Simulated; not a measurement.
# HfN: response to strain

Aim: deform HfN (equal xy, yz and zx engineering shear strains of -1 %) and compute stress, forces and field gradients with LAPW, PAW and all-electron datasets made for the crystal.

Computed with an electronic-structure code (DFT PBE, scalar-relativistic, unless a step's input says otherwise).

### Step 1. Starting point

The structure is cubic, space group Fm-3m (No. 225). Conventional cell: a = 4.518 Å, b = 4.518 Å, c = 4.518 Å, α = 90.00°, β = 90.00°, γ = 90.00°. Around Hf (site symmetry m-3m) lie 6 N at 2.26 Å. N (site symmetry m-3m) has 6 Hf at 2.26 Å in its first shell of neighbours.

Structure file:

```xyz
2
Lattice="0.0000 2.2590 2.2590 2.2590 0.0000 2.2590 2.2590 2.2590 0.0000" Properties=species:S:1:pos:R:3 pbc="T T T"
Hf    0.0000    0.0000    0.0000
N     2.2590    2.2590    2.2590
```

Atoms are numbered in the order of the input: Hf1, N2.

### Step 2. After the deformation

Space group Fm-3m before, R-3m after.

### Step 3. Full-potential LAPW

File input.yaml:

```yaml
crystal:
  lattice:
    - [-0.02259, 2.247705, 2.247705]
    - [2.247705, -0.02259, 2.247705]
    - [2.247705, 2.247705, -0.02259]
  atoms:
    - { symbol: Hf, position: [0.0, 0.0, 0.0] }
    - { symbol: "N", position: [0.5, 0.5, 0.5] }
kpoints:
  mp_grid: { grid: [10, 10, 10] }
scf:
  occupations: { method: fermi_dirac, width: 0.03 }
hamiltonian:
  xc: pbe
  pseudopotentials: { kind: all_electron, lapw: { basis_error: 0.001 } }
output:
  forces: true
  stress: true
  eigenvalues: true
```

The run is started by

```
dft run input.yaml --threads 1 --pin off --max-ram 2048MiB --backend cpu --events-out ev --progress --plain --runs-dir out
```

What it wrote (excerpt; [...] marks lines left out):

```text
LAPW: plane waves up to 9.481 Å⁻¹, error target 1.0e-3 eV per atom; small_component_spin mean_spin; N in spheres of 0.955 Å, 7 of its electrons in bands, Dirac shells []; Hf in spheres of 1.304 Å, 42 of its electrons in bands, Dirac shells []
[...]
Pseudopotentials: kind: all_electron
Pseudopotential: Hf, LAPW, valence charge 42, Koelling and Harmon's equation, gaussian nucleus
Pseudopotential: N, LAPW, valence charge 7, Koelling and Harmon's equation, gaussian nucleus
Functional definition: PBE
[...]
Crystal: 2 atoms, lattice volume = 23.054 Å³
Basis set: ecut = 342.47768276333636 eV, 331 PW (Γ), exchange–correlation at level 2
Bands: 30, of which v1, the nominal top of the filled ones, is band 25 counted from 1 (24 counted from 0)
Symmetry: 12 space group operations
Space group: R-3m (ITA 166), of the structure as read, at distance tolerance 2.8e-5 Å
k-points: 116 of 1000
[...]
SCF iter   1: F=—  HF=-411745.639826 eV  |F-HF|=—  |Δ(HF+E_count)|=         —  Δρ=1.25e-1  dr2=4.64e0  ethr=9.47e-3  ⟨swp⟩=2.0  Hψ=21676  notcnv=0
[...]
the basis was enlarged: its passes take 332.7 KiB over the memory plan, 1 of 1 planned eigensolver slots
[...]
SCF iter  10: F=-411743.684617 eV  HF=-411743.684617 eV  |F-HF|=3.38e-9  |Δ(HF+E_count)|=   9.88e-8  Δρ=9.04e-6  dr2=1.51e-8  ethr=1.20e-9  ⟨swp⟩=2.3  Hψ=10443  notcnv=0
[...]
SCF converged after 10 iterations
Free energy (F): -411743.684617 eV
[...]
E sigma→0 (E₀):  -411743.683435 eV
Entropy (-TS):   -0.002363 eV (-1.182 meV/atom)
Fermi energy:    24.300292 eV
[...]
--- Forces (eV/Å), atoms counted from 1 ---
  atom   1  Hf     0.00000000     0.00000000     0.00000000
  atom   2  N     -0.00000000    -0.00000000    -0.00000000
[...]
--- Stress (GPa, compression-positive) ---
        5.521793       0.892020       0.892020
        0.892020       5.521793       0.892020
        0.892020       0.892020       5.521793
  P = ⅓ Tr σ = 5.5218 GPa (55.218 kbar)
--- Band table (eV; the first three rows and the last of 116) ---
[...]
```

It took 31 s on 1 thread of Arm Neoverse V1, shared host; peak memory 0.48 GiB.

Result: pressure 5.52 GPa; no gap.

### Step 4. PAW on the default files

input.yaml, as its differences from that of step 3:

```diff
@@ -14,3 +14,3 @@
   xc: pbe
-  pseudopotentials: { kind: all_electron, lapw: { basis_error: 0.001 } }
+  pseudopotentials: { kind: paw }
 output:
@@ -19 +19,2 @@
   eigenvalues: true
+  efg: { contact_densities: true }
```

The run is started by

```
dft run input.yaml --threads 1 --pin off --max-ram 2048MiB --backend cpu --events-out ev --progress --plain --runs-dir out
```

What it wrote (excerpt; [...] marks lines left out):

```text
Hf: output.efg is read without spin–orbit coupling, which moves field gradients at and beside such atoms by some per cent and up to a factor of two; PAW files take it under magnetization.noncollinear and magnetization.spin_orbit
[...]
Pseudopotentials: kind: paw
Pseudopotential: Hf, paw, valence charge 26, recommended cutoff 420 eV (normal)
Pseudopotential: N, paw, valence charge 5, recommended cutoff 420 eV (normal)
Functional definition: PBE
[...]
Crystal: 2 atoms, lattice volume = 23.054 Å³
Basis set: ecut = 420 eV, 459 PW (Γ), exchange–correlation on 48×48×48 points (8 copies of the dense FFT grid, shifted against one another)
Bands: 20, of which v1, the nominal top of the filled ones, is band 16 counted from 1 (15 counted from 0)
Symmetry: 12 space group operations
Space group: R-3m (ITA 166), of the structure as read, at distance tolerance 2.8e-5 Å
k-points: 116 of 1000
[...]
  atom   1  Hf     0.00000000     0.00000000    -0.00000000
  atom   2  N     -0.00000000    -0.00000000    -0.00000000
[...]
--- Stress (GPa, compression-positive) ---
        5.458548       0.891158       0.891158
        0.891158       5.458548       0.891158
        0.891158       0.891158       5.458548
  P = ⅓ Tr σ = 5.4585 GPa (54.585 kbar)
--- PAW observables at the nuclei: V_zz in 10²¹ V/m², potentials from the cell's mean, atoms counted from 1 ---
  atom   1  Hf V_zz =    +0.985808   η = 0.0000   by run symmetry: allowed
            electrostatic potential = -14186.844005 V   contact ρ = 7528539.436865 e/Å³
  atom   2  N  V_zz =    -0.117812   η = 0.0000   by run symmetry: allowed
            electrostatic potential = -528.216020 V   contact ρ = 1414.234103 e/Å³
--- Band table (eV; the first three rows and the last of 116) ---
  k-point 0: bands = ["-38.8417", "-7.2511", "-7.2511", "-7.2367", "6.3631", "11.2185", "11.2185", "11.2221", "11.2532", "11.3518", "11.3518", "11.3540", "20.9207", "20.9207", "20.9964", "23.4493", "23.4493", "23.6789", "25.6646", "25.8552"]
[...]
```

Wall time 5.1 s (1 thread of Arm Neoverse V1, shared host); peak memory 0.39 GiB.

This run gives: pressure 5.46 GPa; no gap; Vzz Hf1 0.99 (η = 0.00), N2 -0.12 (η = 0.00) (10²¹ V/m²).

### Step 5. Datasets made for this crystal

input.yaml, as its differences from that of step 4:

```diff
@@ -14,3 +14,3 @@
   xc: pbe
-  pseudopotentials: { kind: paw }
+  pseudopotentials: { kind: all_electron, datasets: crystal }
 output:
```

The run is started by

```
dft run input.yaml --threads 1 --pin off --max-ram 2048MiB --backend cpu --events-out ev --progress --plain --runs-dir out
```

What it wrote (excerpt; [...] marks lines left out):

```text
[...]
band count auto-derived: 22 (N_el = 31.0; filled up to band 16; 20 by the electrons, moments and atoms)
Hf: output.efg is read without spin–orbit coupling, which moves field gradients at and beside such atoms by some per cent and up to a factor of two; PAW files take it under magnetization.noncollinear and magnetization.spin_orbit
[...]
Pseudopotentials: kind: all_electron
Pseudopotential: Hf, paw, valence charge 26, recommended cutoff 420 eV (normal), Koelling and Harmon's equation, gaussian nucleus
Pseudopotential: N, paw, valence charge 5, recommended cutoff 420 eV (normal), Koelling and Harmon's equation, gaussian nucleus
Functional definition: PBE
[...]
Crystal: 2 atoms, lattice volume = 23.054 Å³
Basis set: ecut = 420 eV, 459 PW (Γ), exchange–correlation on 48×48×48 points (8 copies of the dense FFT grid, shifted against one another)
[...]
  atom   1  Hf     0.00000000    -0.00000000    -0.00000000
  atom   2  N     -0.00000000     0.00000000    -0.00000000
[...]
--- Stress (GPa, compression-positive) ---
        5.519466       0.891934       0.891934
        0.891934       5.519466       0.891934
        0.891934       0.891934       5.519466
  P = ⅓ Tr σ = 5.5195 GPa (55.195 kbar)
--- PAW observables at the nuclei: V_zz in 10²¹ V/m², potentials from the cell's mean, atoms counted from 1 ---
  atom   1  Hf V_zz =    +0.957355   η = 0.0000   by run symmetry: allowed
            electrostatic potential = -14186.805950 V   contact ρ = 7525134.554790 e/Å³
  atom   2  N  V_zz =    -0.116199   η = 0.0000   by run symmetry: allowed
            electrostatic potential = -528.265026 V   contact ρ = 1414.495763 e/Å³
--- Band table (eV; the first three rows and the last of 116) ---
  k-point 0: bands = ["-38.4873", "-6.8952", "-6.8952", "-6.8805", "6.7189", "11.5674", "11.5674", "11.5711", "11.6012", "11.7003", "11.7003", "11.7020", "21.2788", "21.2788", "21.3546", "23.8001", "23.8001", "24.0298", "26.0203", "26.2043"]
[...]
```

It took 31 s on 1 thread of Arm Neoverse V1, shared host; peak memory 0.72 GiB.

In short: pressure 5.52 GPa; no gap; Vzz Hf1 0.96 (η = 0.00), N2 -0.12 (η = 0.00) (10²¹ V/m²).

### Step 6. Stress and forces compared

Stress (GPa, compression positive):

```
          method    xx    yy    zz    yz    xz    xy
            LAPW  5.52  5.52  5.52  0.89  0.89  0.89
             PAW  5.46  5.46  5.46  0.89  0.89  0.89
crystal datasets  5.52  5.52  5.52  0.89  0.89  0.89
```

| method | pressure (GPa) | Vzz Hf1 (10²¹ V/m²) | Vzz N2 (10²¹ V/m²) | SCF cycles, by the record's count | time |
| --- | --- | --- | --- | --- | --- |
| LAPW | 5.52 | – | – | 10 | 31 s |
| PAW | 5.46 | 0.99 | -0.12 | 6 | 5.1 s |
| crystal datasets | 5.52 | 0.96 | -0.12 | 10 | 31 s |

### Step 7. Summary of results

```
                                 quantity                                           value
                                 pressure  LAPW 5.52, PAW 5.46, crystal datasets 5.52 GPa
largest shear or deviatoric stress (LAPW)                                        0.89 GPa
```

In words: The largest part of the stress beyond the pressure is 0.89 GPa in size; the atoms are carried along and not relaxed. No run of the undeformed cell stands beside it, so pressure and stress hold what the given cell had before the change, as far as its symmetry allows. PAW: stress within 0.07 GPa of LAPW. Crystal datasets: stress within 0.01 GPa of LAPW. Spin-orbit coupling is left out, though the cell holds Hf; in elements this heavy it can shift bands and gaps by tenths of an eV.
